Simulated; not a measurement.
**CH₆BGaTe: a short trajectory**

What does CH₆BGaTe do in its first 50 fs at constant energy, with the temperature set to 300 K?

The runs use an electronic-structure code, Gaussian basis; PBE/def2-SVP.

### 1 Structure used throughout

An earlier PBE0-D4 in a triple-zeta def2 set relaxation fixed the geometry. Te takes the def2 core potential; no spin-orbit term is included.

SMILES `C[B]([GaH2])[TeH]`, 10 atoms, charge 0, spin multiplicity 1.

Atoms are counted from 1 here; the program's logs count them from 0.

Bond lengths: C1–B2 1.568 Å, C1–H5 1.097 Å, C1–H6 1.097 Å, C1–H7 1.092 Å, B2–Ga3 2.087 Å, B2–Te4 2.125 Å, Ga3–H8 1.577 Å, Ga3–H9 1.577 Å, Te4–H10 1.665 Å. Angles: B2–C1–H5 109.8°, B2–C1–H6 109.8°, B2–C1–H7 115.3°, H5–C1–H6 105.2°, H5–C1–H7 108.1°, H6–C1–H7 108.1°, C1–B2–Ga3 122.5°, C1–B2–Te4 121.0°, Ga3–B2–Te4 116.6°, B2–Ga3–H8 122.0°, B2–Ga3–H9 122.3°, H8–Ga3–H9 115.7°, B2–Te4–H10 96.7°.

### 2 The run

Input file in.yaml:

```yaml
crystal:
  periodic: [false, false, false]
  atoms:
    - {symbol: C, position_ang: [-0.185287, 1.335095, -0.045914]}
    - {symbol: B, position_ang: [0.045111, -0.202964, -0.244336]}
    - {symbol: Ga, position_ang: [0.146786, -1.537134, 1.357706]}
    - {symbol: Te, position_ang: [0.265376, -1.033602, -2.187900]}
    - {symbol: H, position_ang: [0.603838, 1.750015, 0.593160]}
    - {symbol: H, position_ang: [-1.119010, 1.503270, 0.504561]}
    - {symbol: H, position_ang: [-0.222238, 1.923355, -0.965352]}
    - {symbol: H, position_ang: [-1.139360, -2.235858, 1.945964]}
    - {symbol: H, position_ang: [1.507299, -1.895449, 2.070782]}
    - {symbol: H, position_ang: [0.097496, 0.393283, -3.028670]}
basis:
  gaussian: {orbitals: def2-SVP}
hamiltonian: {xc: {name: PBE}}
md: {timestep: 1 fs, n_steps: 50, ensemble: nve, temperature: 300, initial_velocities: maxwell_boltzmann, seed: 839}
```

Launch:

```bash
$ dft run in.yaml --threads 4 --pin off --events-out ev --progress --plain --max-ram 10444MiB
```

The program printed (excerpt; [...] marks lines left out):

```text
Functional definition: PBE
  name "PBE"
  cite "Perdew, Burke & Ernzerhof, Phys. Rev. Lett. 77, 3865 (1996) doi:10.1103/PhysRevLett.77.3865"
  parent pbe
[...]
1335 factors; their error is unknown
[...]
mean field -61462.74691798 eV, -2258.7142882895 hartree, gradient 2.1e-5 eV, S^2 0.000000; 0 other end points of the search recorded, 0 dependent functions left out
[...]
reference -61462.74695981 eV, -2258.7142898268 hartree; 36, 36 occupied and 80, 80 virtual orbitals, 1335 factors
md step     0: t =     0.00 fs  T =   300.0 K  F+E_penalty+E_count = -61462.74691798 eV  E_kin = 0.310224 eV  conserved = -61462.43669398 eV  (28 SCF iters)
[...]
md step    12: t =    12.00 fs  T =   194.5 K  F+E_penalty+E_count = -61462.63534614 eV  E_kin = 0.201118 eV  conserved = -61462.43422804 eV  (29 SCF iters)
[...]
md step    24: t =    24.00 fs  T =   126.0 K  F+E_penalty+E_count = -61462.55993604 eV  E_kin = 0.130282 eV  conserved = -61462.42965357 eV  (29 SCF iters)
[...]
md step    36: t =    36.00 fs  T =   185.0 K  F+E_penalty+E_count = -61462.62497885 eV  E_kin = 0.191259 eV  conserved = -61462.43372010 eV  (29 SCF iters)
[...]
md step    48: t =    48.00 fs  T =   217.4 K  F+E_penalty+E_count = -61462.66088197 eV  E_kin = 0.224815 eV  conserved = -61462.43606689 eV  (29 SCF iters)
[...]
md step    49: t =    49.00 fs  T =   197.0 K  F+E_penalty+E_count = -61462.63854906 eV  E_kin = 0.203748 eV  conserved = -61462.43480107 eV  (29 SCF iters)
[...]
md step    50: t =    50.00 fs  T =   152.7 K  F+E_penalty+E_count = -61462.58961868 eV  E_kin = 0.157909 eV  conserved = -61462.43170961 eV  (29 SCF iters)
Total energy: -61462.58966017 eV, -2258.7085091717 hartree
Atom 0 at    -0.209798     1.448195    -0.089038 Å, force     0.305704    -0.022968     1.359706 eV/Å
Atom 1 at    -0.023055    -0.111925    -0.259419 Å, force     0.443288    -0.052050     0.196969 eV/Å
Atom 2 at     0.151767    -1.560511     1.336883 Å, force     1.140701     0.422704    -1.197843 eV/Å
Atom 3 at     0.270696    -1.038574    -2.168503 Å, force     0.046249    -0.602234     0.146492 eV/Å
Atom 4 at     0.535528     1.841827     0.708665 Å, force    -0.741049    -0.322760    -1.048033 eV/Å
Atom 5 at    -1.200558     1.574640     0.427738 Å, force     0.180229     0.136960    -0.227501 eV/Å
Atom 6 at    -0.184082     2.068568    -1.006707 Å, force     0.057469     0.014673     0.098668 eV/Å
Atom 7 at    -0.962197    -1.906582     2.271788 Å, force    -1.184678    -0.260375     0.939292 eV/Å
Atom 8 at     1.470665    -2.456288     1.600180 Å, force    -0.151762     0.245513    -0.133284 eV/Å
Atom 9 at     0.073779     0.238857    -3.220717 Å, force    -0.096151     0.440538    -0.134466 eV/Å
Dipole moment:    -0.071826     0.324809    -0.088339 e Å
```

It took 67 s on 4 threads of Arm Neoverse V1, shared host.

### 3 The trajectory

Every 4 steps, with energies from the start:

```csv
time (fs),T (K),potential (meV),conserved (meV),Ga3–H8 (Å)
0.0,300,0.0,0.00,1.577
4.0,199,107.7,3.22,1.705
8.0,154,156.1,5.53,1.682
12.0,194,111.6,2.47,1.539
16.0,159,149.2,3.04,1.506
20.0,189,118.7,3.93,1.644
24.0,126,187.0,7.04,1.711
28.0,188,118.4,2.96,1.611
32.0,128,181.3,3.80,1.486
36.0,185,121.9,2.97,1.562
40.0,106,207.1,6.09,1.692
44.0,186,119.2,1.22,1.673
48.0,217,86.0,0.63,1.535
```

Positions (Å) and forces (eV/Å) at 50.0 fs:

```xyz
10

C    -0.210    1.448   -0.089    0.306   -0.023    1.360
B    -0.023   -0.112   -0.259    0.443   -0.052    0.197
Ga    0.152   -1.561    1.337    1.141    0.423   -1.198
Te    0.271   -1.039   -2.169    0.046   -0.602    0.146
H     0.536    1.842    0.709   -0.741   -0.323   -1.048
H    -1.201    1.575    0.428    0.180    0.137   -0.228
H    -0.184    2.069   -1.007    0.057    0.015    0.099
H    -0.962   -1.907    2.272   -1.185   -0.260    0.939
H     1.471   -2.456    1.600   -0.152    0.246   -0.133
H     0.074    0.239   -3.221   -0.096    0.441   -0.134
```

### 4 What came out

| quantity | value |
| --- | --- |
| length | 50 steps of 1.0 fs |
| temperature, first and last frame | 300, 153 K |
| temperature, second half | mean 162 K, from 87 to 217 K |
| swing of the potential | 227 meV |
| largest change of the conserved energy | 7.04 meV |
| range of Ga3–H8 | 1.485 to 1.716 Å |

In words: From 300 K at the start the temperature swings between 87 and 300 K: with 10 atoms it has no steady value yet; starting near a minimum, about half of the kinetic energy flows into the potential. The conserved energy moves by 7.04 meV, 3.1 % of the potential's swing. Ga3–H8 swings most, by 0.23 Å; no bond breaks. A run of 50 fs gives no averages.
